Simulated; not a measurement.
# BeBH (singlet): one geometry, many settings at distance B1–Be2 = 6.960 Å, part 2 of 3

Gaussian basis; the settings change from run to run.

**7. MRCISD+Q(relaxed)(2,2)/cc-pVDZ**

File in.yaml:

```yaml
crystal:
  periodic: [false, false, false]
  atoms:
    - {symbol: B, position_ang: [0.000000, 0.000000, 5.088226]}
    - {symbol: Be, position_ang: [0.000000, 0.000000, -1.871774]}
    - {symbol: H, position_ang: [0.000000, 0.000000, -3.216453]}
basis:
  gaussian: {orbitals: cc-pVDZ}
correlation: {method: fic_mrcisd_q_relaxed, electrons: outside_noble_gas, active_space: {window: {electrons: 2, orbitals: 2}, states: [{multiplicity: 1, weights: [1, 1]}, {multiplicity: 3, weights: [1]}]}}
```

Run with:

```sh
> dft run in.yaml --threads 1 --pin off --events-out ev --progress --plain --max-ram 2393MiB
```

Output:

```text
Functional definition: HF
  name "HF"
  cite "Fock, Z. Phys. 61, 126 (1930) doi:10.1007/BF01340294"
  parent pbe
  exchange = exact_x
  correlation = 0
538 factors; integrals over basis functions are off by at most 1.6e-7 eV
mean field evaluation 1: about -1071.9390 eV, gradient 1.2e1 eV
mean field evaluation 2: about -1071.9780 eV, gradient 1.2e1 eV
mean field evaluation 4: about -1069.8973 eV, gradient 1.6e1 eV
mean field evaluation 8: about -1075.5604 eV, gradient 6.0e-2 eV
mean field evaluation 16: about -1075.1400 eV, gradient 4.6e0 eV
mean field evaluation 32: about -1075.3736 eV, gradient 9.2e-2 eV
mean field evaluation 64: about -1075.3735 eV, gradient 5.3e-4 eV
mean field -1075.55821118 eV, -39.5260352212 hartree, gradient 1.7e-6 eV, S^2 0.000000; 5 other end points of the search recorded, 0 dependent functions left out; unrestricted orbitals would lower it
reference -1075.55821118 eV, -39.5260352212 hartree; 5, 5 occupied and 28, 28 virtual orbitals, 538 factors
state -1079.39406662 eV, -39.6670003085 hartree
state -1072.57886362 eV, -39.4165462179 hartree
contracted CI cycle   1: correlation 0.00000000 eV, 0.0000000000 hartree, residual 1.02e1 eV
contracted CI cycle   2: correlation -2.68771564 eV, -0.0987717278 hartree, residual 2.00e0 eV
contracted CI cycle   3: correlation -2.80420709 eV, -0.1030527099 hartree, residual 6.34e-1 eV
contracted CI cycle   4: correlation -2.81708420 eV, -0.1035259348 hartree, residual 2.25e-1 eV
contracted CI cycle   5: correlation -2.81852997 eV, -0.1035790660 hartree, residual 4.44e-2 eV
contracted CI cycle   6: correlation -2.81860817 eV, -0.1035819398 hartree, residual 1.82e-2 eV
contracted CI cycle   7: correlation -2.81862070 eV, -0.1035824003 hartree, residual 8.46e-3 eV
contracted CI cycle   8: correlation -2.81862247 eV, -0.1035824654 hartree, residual 3.21e-3 eV
contracted CI cycle   9: correlation -2.81862275 eV, -0.1035824756 hartree, residual 9.83e-4 eV
contracted CI cycle  10: correlation -2.81862277 eV, -0.1035824764 hartree, residual 4.18e-4 eV
contracted CI cycle  11: correlation -2.81862278 eV, -0.1035824766 hartree, residual 1.83e-4 eV
state -1079.39406662 eV, -39.6670003085 hartree; corrected -1082.51567070 eV, -39.7817171428 hartree
contracted CI cycle   1: correlation 0.00000000 eV, 0.0000000000 hartree, residual 1.08e1 eV
contracted CI cycle   2: correlation -3.11490603 eV, -0.1144706851 hartree, residual 3.03e0 eV
contracted CI cycle   3: correlation -3.37298834 eV, -0.1239550353 hartree, residual 2.09e0 eV
contracted CI cycle   4: correlation -3.42143367 eV, -0.1257353681 hartree, residual 1.60e0 eV
contracted CI cycle   5: correlation -3.51979241 eV, -0.1293499851 hartree, residual 1.52e0 eV
contracted CI cycle   6: correlation -3.52415593 eV, -0.1295103418 hartree, residual 2.72e0 eV
contracted CI cycle   7: correlation -3.51510309 eV, -0.1291776558 hartree, residual 7.83e-1 eV
contracted CI cycle   8: correlation -3.52480258 eV, -0.1295341056 hartree, residual 5.74e-1 eV
contracted CI cycle   9: correlation -3.52704767 eV, -0.1296166111 hartree, residual 6.01e-1 eV
contracted CI cycle  10: correlation -3.52663002 eV, -0.1296012628 hartree, residual 3.66e-1 eV
contracted CI cycle  11: correlation -3.52744967 eV, -0.1296313845 hartree, residual 2.31e-1 eV
contracted CI cycle  12: correlation -3.52852970 eV, -0.1296710748 hartree, residual 1.89e-1 eV
contracted CI cycle  13: correlation -3.52847663 eV, -0.1296691245 hartree, residual 3.39e-1 eV
contracted CI cycle  14: correlation -3.52847665 eV, -0.1296691251 hartree, residual 3.37e-1 eV
contracted CI cycle  15: correlation -3.52896569 eV, -0.1296870969 hartree, residual 4.01e-2 eV
contracted CI cycle  16: correlation -3.52899367 eV, -0.1296881252 hartree, residual 2.94e-2 eV
contracted CI cycle  17: correlation -3.52902942 eV, -0.1296894391 hartree, residual 2.07e-2 eV
contracted CI cycle  18: correlation -3.52902737 eV, -0.1296893638 hartree, residual 1.32e-2 eV
contracted CI cycle  19: correlation -3.52902746 eV, -0.1296893672 hartree, residual 1.34e-2 eV
contracted CI cycle  20: correlation -3.52902865 eV, -0.1296894109 hartree, residual 1.41e-2 eV
contracted CI cycle  21: correlation -3.52903852 eV, -0.1296897737 hartree, residual 1.22e-2 eV
contracted CI cycle  22: correlation -3.52903900 eV, -0.1296897911 hartree, residual 1.08e-2 eV
contracted CI cycle  23: correlation -3.52903926 eV, -0.1296898006 hartree, residual 1.10e-2 eV
contracted CI cycle  24: correlation -3.52903414 eV, -0.1296896124 hartree, residual 5.18e-2 eV
contracted CI cycle  25: correlation -3.52904978 eV, -0.1296901873 hartree, residual 1.76e-2 eV
contracted CI cycle  26: correlation -3.52904978 eV, -0.1296901874 hartree, residual 1.76e-2 eV
contracted CI cycle  27: correlation -3.52905424 eV, -0.1296903512 hartree, residual 3.00e-2 eV
contracted CI cycle  28: correlation -3.52906060 eV, -0.1296905848 hartree, residual 3.56e-2 eV
contracted CI cycle  29: correlation -3.52907782 eV, -0.1296912179 hartree, residual 4.22e-2 eV
contracted CI cycle  30: correlation -3.52893711 eV, -0.1296860468 hartree, residual 1.81e-1 eV
contracted CI cycle  31: correlation -3.52899989 eV, -0.1296883541 hartree, residual 5.23e-2 eV
contracted CI cycle  32: correlation -3.52902950 eV, -0.1296894422 hartree, residual 5.14e-2 eV
contracted CI cycle  33: correlation -3.52902582 eV, -0.1296893067 hartree, residual 8.95e-3 eV
contracted CI cycle  34: correlation -3.52902582 eV, -0.1296893067 hartree, residual 8.93e-3 eV
contracted CI cycle  35: correlation -3.52902645 eV, -0.1296893300 hartree, residual 1.35e-2 eV
contracted CI cycle  36: correlation -3.52902742 eV, -0.1296893657 hartree, residual 1.08e-2 eV
contracted CI cycle  37: correlation -3.52902865 eV, -0.1296894109 hartree, residual 5.70e-3 eV
contracted CI cycle  38: correlation -3.52902954 eV, -0.1296894436 hartree, residual 1.14e-2 eV
contracted CI cycle  39: correlation -3.52902955 eV, -0.1296894441 hartree, residual 1.06e-2 eV
contracted CI cycle  40: correlation -3.52902979 eV, -0.1296894528 hartree, residual 8.84e-3 eV
contracted CI cycle  41: correlation -3.52902183 eV, -0.1296891602 hartree, residual 3.07e-1 eV
contracted CI cycle  42: correlation -3.52903114 eV, -0.1296895022 hartree, residual 1.04e-2 eV
contracted CI cycle  43: correlation -3.52903178 eV, -0.1296895260 hartree, residual 1.48e-2 eV
contracted CI cycle  44: correlation -3.52903179 eV, -0.1296895261 hartree, residual 1.53e-2 eV
contracted CI cycle  45: correlation -3.52903219 eV, -0.1296895410 hartree, residual 1.63e-2 eV
contracted CI cycle  46: correlation -3.52903354 eV, -0.1296895905 hartree, residual 1.51e-2 eV
contracted CI cycle  47: correlation -3.52903363 eV, -0.1296895939 hartree, residual 1.15e-2 eV
contracted CI cycle  48: correlation -3.52903398 eV, -0.1296896065 hartree, residual 5.79e-3 eV
contracted CI cycle  49: correlation -3.52903533 eV, -0.1296896561 hartree, residual 3.03e-2 eV
contracted CI cycle  50: correlation -3.52903572 eV, -0.1296896707 hartree, residual 3.29e-2 eV
contracted CI cycle  51: correlation -3.52903581 eV, -0.1296896739 hartree, residual 4.33e-2 eV
contracted CI cycle  52: correlation -3.52903581 eV, -0.1296896739 hartree, residual 3.99e-2 eV
contracted CI cycle  53: correlation -3.52903608 eV, -0.1296896838 hartree, residual 4.18e-2 eV
contracted CI cycle  54: correlation -3.52903608 eV, -0.1296896840 hartree, residual 3.99e-2 eV
contracted CI cycle  55: correlation -3.52904254 eV, -0.1296899214 hartree, residual 1.18e-1 eV
contracted CI cycle  56: correlation -3.52894671 eV, -0.1296863995 hartree, residual 4.47e-1 eV
contracted CI cycle  57: correlation -3.52900135 eV, -0.1296884076 hartree, residual 1.10e-1 eV
contracted CI cycle  58: correlation -3.52902408 eV, -0.1296892429 hartree, residual 3.55e-2 eV
contracted CI cycle  59: correlation -3.52902840 eV, -0.1296894015 hartree, residual 4.11e-2 eV
contracted CI cycle  60: correlation -3.52903054 eV, -0.1296894803 hartree, residual 1.63e-2 eV
contracted CI cycle  61: correlation -3.52903065 eV, -0.1296894842 hartree, residual 2.11e-2 eV
contracted CI cycle  62: correlation -3.52903090 eV, -0.1296894933 hartree, residual 2.23e-2 eV
contracted CI cycle  63: correlation -3.52903090 eV, -0.1296894934 hartree, residual 2.30e-2 eV
contracted CI cycle  64: correlation -3.52903094 eV, -0.1296894951 hartree, residual 2.27e-2 eV
contracted CI cycle  65: correlation -3.52903094 eV, -0.1296894950 hartree, residual 1.90e-2 eV
contracted CI cycle  66: correlation -3.52903095 eV, -0.1296894954 hartree, residual 1.59e-2 eV
contracted CI cycle  67: correlation -3.52903131 eV, -0.1296895085 hartree, residual 2.02e-3 eV
contracted CI cycle  68: correlation -3.52903134 eV, -0.1296895098 hartree, residual 2.25e-3 eV
contracted CI cycle  69: correlation -3.52903136 eV, -0.1296895105 hartree, residual 3.08e-3 eV
contracted CI cycle  70: correlation -3.52903141 eV, -0.1296895121 hartree, residual 3.83e-3 eV
contracted CI cycle  71: correlation -3.52903155 eV, -0.1296895176 hartree, residual 6.07e-3 eV
contracted CI cycle  72: correlation -3.52903155 eV, -0.1296895176 hartree, residual 5.94e-3 eV
contracted CI cycle  73: correlation -3.52903157 eV, -0.1296895181 hartree, residual 5.97e-3 eV
contracted CI cycle  74: correlation -3.52903157 eV, -0.1296895182 hartree, residual 1.95e-2 eV
contracted CI cycle  75: correlation -3.52903157 eV, -0.1296895180 hartree, residual 4.97e-3 eV
contracted CI cycle  76: correlation -3.52903157 eV, -0.1296895180 hartree, residual 4.63e-3 eV
contracted CI cycle  77: correlation -3.52903163 eV, -0.1296895203 hartree, residual 1.27e-3 eV
contracted CI cycle  78: correlation -3.52903163 eV, -0.1296895203 hartree, residual 1.33e-3 eV
contracted CI cycle  79: correlation -3.52903164 eV, -0.1296895208 hartree, residual 1.86e-3 eV
contracted CI cycle  80: correlation -3.52903164 eV, -0.1296895208 hartree, residual 1.77e-3 eV
contracted CI cycle  81: correlation -3.52903165 eV, -0.1296895210 hartree, residual 1.89e-3 eV
contracted CI cycle  82: correlation -3.52903170 eV, -0.1296895231 hartree, residual 2.49e-3 eV
contracted CI cycle  83: correlation -3.52903170 eV, -0.1296895231 hartree, residual 2.07e-3 eV
contracted CI cycle  84: correlation -3.52903170 eV, -0.1296895231 hartree, residual 2.02e-3 eV
contracted CI cycle  85: correlation -3.52903170 eV, -0.1296895231 hartree, residual 2.76e-3 eV
contracted CI cycle  86: correlation -3.52903171 eV, -0.1296895231 hartree, residual 3.03e-3 eV
contracted CI cycle  87: correlation -3.52903172 eV, -0.1296895235 hartree, residual 1.43e-3 eV
contracted CI cycle  88: correlation -3.52903173 eV, -0.1296895242 hartree, residual 8.85e-4 eV
contracted CI cycle  89: correlation -3.52903174 eV, -0.1296895244 hartree, residual 9.76e-4 eV
contracted CI cycle  90: correlation -3.52903174 eV, -0.1296895244 hartree, residual 1.02e-3 eV
contracted CI cycle  91: correlation -3.52903175 eV, -0.1296895249 hartree, residual 7.73e-4 eV
contracted CI cycle  92: correlation -3.52903177 eV, -0.1296895253 hartree, residual 1.30e-3 eV
contracted CI cycle  93: correlation -3.52903177 eV, -0.1296895256 hartree, residual 2.05e-3 eV
contracted CI cycle  94: correlation -3.52903174 eV, -0.1296895242 hartree, residual 8.76e-3 eV
contracted CI cycle  95: correlation -3.52903174 eV, -0.1296895242 hartree, residual 8.37e-3 eV
contracted CI cycle  96: correlation -3.52903176 eV, -0.1296895251 hartree, residual 4.03e-3 eV
contracted CI cycle  97: correlation -3.52903190 eV, -0.1296895304 hartree, residual 7.97e-3 eV
contracted CI cycle  98: correlation -3.52903159 eV, -0.1296895188 hartree, residual 2.83e-3 eV
contracted CI cycle  99: correlation -3.52903159 eV, -0.1296895188 hartree, residual 2.86e-3 eV
contracted CI cycle 100: correlation -3.52903163 eV, -0.1296895205 hartree, residual 1.84e-3 eV
contracted CI cycle 101: correlation -3.52903165 eV, -0.1296895211 hartree, residual 1.12e-3 eV
contracted CI cycle 102: correlation -3.52903168 eV, -0.1296895221 hartree, residual 9.07e-4 eV
contracted CI cycle 103: correlation -3.52903168 eV, -0.1296895223 hartree, residual 8.24e-4 eV
contracted CI cycle 104: correlation -3.52903164 eV, -0.1296895208 hartree, residual 8.64e-3 eV
contracted CI cycle 105: correlation -3.52903168 eV, -0.1296895221 hartree, residual 2.59e-3 eV
contracted CI cycle 106: correlation -3.52903168 eV, -0.1296895221 hartree, residual 2.69e-3 eV
contracted CI cycle 107: correlation -3.52903169 eV, -0.1296895225 hartree, residual 1.08e-3 eV
contracted CI cycle 108: correlation -3.52903170 eV, -0.1296895228 hartree, residual 4.08e-4 eV
contracted CI cycle 109: correlation -3.52903170 eV, -0.1296895229 hartree, residual 4.44e-4 eV
contracted CI cycle 110: correlation -3.52903170 eV, -0.1296895230 hartree, residual 3.42e-4 eV
contracted CI cycle 111: correlation -3.52903170 eV, -0.1296895230 hartree, residual 3.36e-4 eV
contracted CI cycle 112: correlation -3.52903171 eV, -0.1296895231 hartree, residual 3.64e-4 eV
contracted CI cycle 113: correlation -3.52903171 eV, -0.1296895232 hartree, residual 4.65e-4 eV
contracted CI cycle 114: correlation -3.52903171 eV, -0.1296895232 hartree, residual 3.54e-4 eV
contracted CI cycle 115: correlation -3.52903170 eV, -0.1296895231 hartree, residual 1.34e-3 eV
contracted CI cycle 116: correlation -3.52903171 eV, -0.1296895232 hartree, residual 9.09e-4 eV
contracted CI cycle 117: correlation -3.52903171 eV, -0.1296895232 hartree, residual 8.80e-4 eV
contracted CI cycle 118: correlation -3.52903171 eV, -0.1296895234 hartree, residual 4.77e-4 eV
contracted CI cycle 119: correlation -3.52903171 eV, -0.1296895234 hartree, residual 4.63e-4 eV
contracted CI cycle 120: correlation -3.52903171 eV, -0.1296895234 hartree, residual 4.84e-4 eV
contracted CI cycle 121: correlation -3.52903173 eV, -0.1296895240 hartree, residual 9.95e-4 eV
contracted CI cycle 122: correlation -3.52903173 eV, -0.1296895241 hartree, residual 1.04e-3 eV
contracted CI cycle 123: correlation -3.52903181 eV, -0.1296895271 hartree, residual 5.11e-3 eV
contracted CI cycle 124: correlation -3.52903144 eV, -0.1296895133 hartree, residual 9.14e-3 eV
contracted CI cycle 125: correlation -3.52903170 eV, -0.1296895230 hartree, residual 2.38e-3 eV
contracted CI cycle 126: correlation -3.52903171 eV, -0.1296895234 hartree, residual 2.12e-3 eV
contracted CI cycle 127: correlation -3.52903167 eV, -0.1296895217 hartree, residual 3.18e-3 eV
contracted CI cycle 128: correlation -3.52903169 eV, -0.1296895224 hartree, residual 8.24e-4 eV
contracted CI cycle 129: correlation -3.52903169 eV, -0.1296895227 hartree, residual 3.40e-4 eV
contracted CI cycle 130: correlation -3.52903170 eV, -0.1296895227 hartree, residual 1.72e-4 eV
contracted CI cycle 131: correlation -3.52903170 eV, -0.1296895227 hartree, residual 1.48e-4 eV
contracted CI cycle 132: correlation -3.52903170 eV, -0.1296895228 hartree, residual 1.60e-4 eV
contracted CI cycle 133: correlation -3.52903170 eV, -0.1296895228 hartree, residual 1.41e-4 eV
contracted CI cycle 134: correlation -3.52903170 eV, -0.1296895228 hartree, residual 1.63e-4 eV
contracted CI cycle 135: correlation -3.52903170 eV, -0.1296895228 hartree, residual 1.35e-4 eV
contracted CI cycle 136: correlation -3.52903170 eV, -0.1296895228 hartree, residual 1.20e-4 eV
contracted CI cycle 137: correlation -3.52903170 eV, -0.1296895228 hartree, residual 1.27e-4 eV
contracted CI cycle 138: correlation -3.52903170 eV, -0.1296895228 hartree, residual 8.21e-5 eV
state -1072.57886362 eV, -39.4165462179 hartree; corrected -1076.74097168 eV, -39.5695008680 hartree
state -1079.39735967 eV, -39.6671213261 hartree
contracted CI cycle   1: correlation 0.00000000 eV, 0.0000000000 hartree, residual 1.02e1 eV
contracted CI cycle   2: correlation -2.68869496 eV, -0.0988077172 hartree, residual 1.94e0 eV
contracted CI cycle   3: correlation -2.80170133 eV, -0.1029606250 hartree, residual 5.53e-1 eV
contracted CI cycle   4: correlation -2.81165265 eV, -0.1033263290 hartree, residual 1.65e-1 eV
contracted CI cycle   5: correlation -2.81246530 eV, -0.1033561936 hartree, residual 3.55e-2 eV
contracted CI cycle   6: correlation -2.81251631 eV, -0.1033580679 hartree, residual 1.51e-2 eV
contracted CI cycle   7: correlation -2.81252378 eV, -0.1033583426 hartree, residual 7.66e-3 eV
contracted CI cycle   8: correlation -2.81252526 eV, -0.1033583971 hartree, residual 2.41e-3 eV
contracted CI cycle   9: correlation -2.81252541 eV, -0.1033584026 hartree, residual 8.50e-4 eV
contracted CI cycle  10: correlation -2.81252543 eV, -0.1033584032 hartree, residual 3.14e-4 eV
state -1079.39735967 eV, -39.6671213261 hartree; corrected -1082.51020328 eV, -39.7815162189 hartree
Total energy: -1080.58894856 eV, -39.7109114099 hartree
```

Run time: 1.8 s. Hardware: 1 thread of Intel Xeon at 2.60GHz, shared host.

From the report: 2 determinants; active occupations (of the averaged states) 1.33, 0.67.

[end of part 2 of 3]
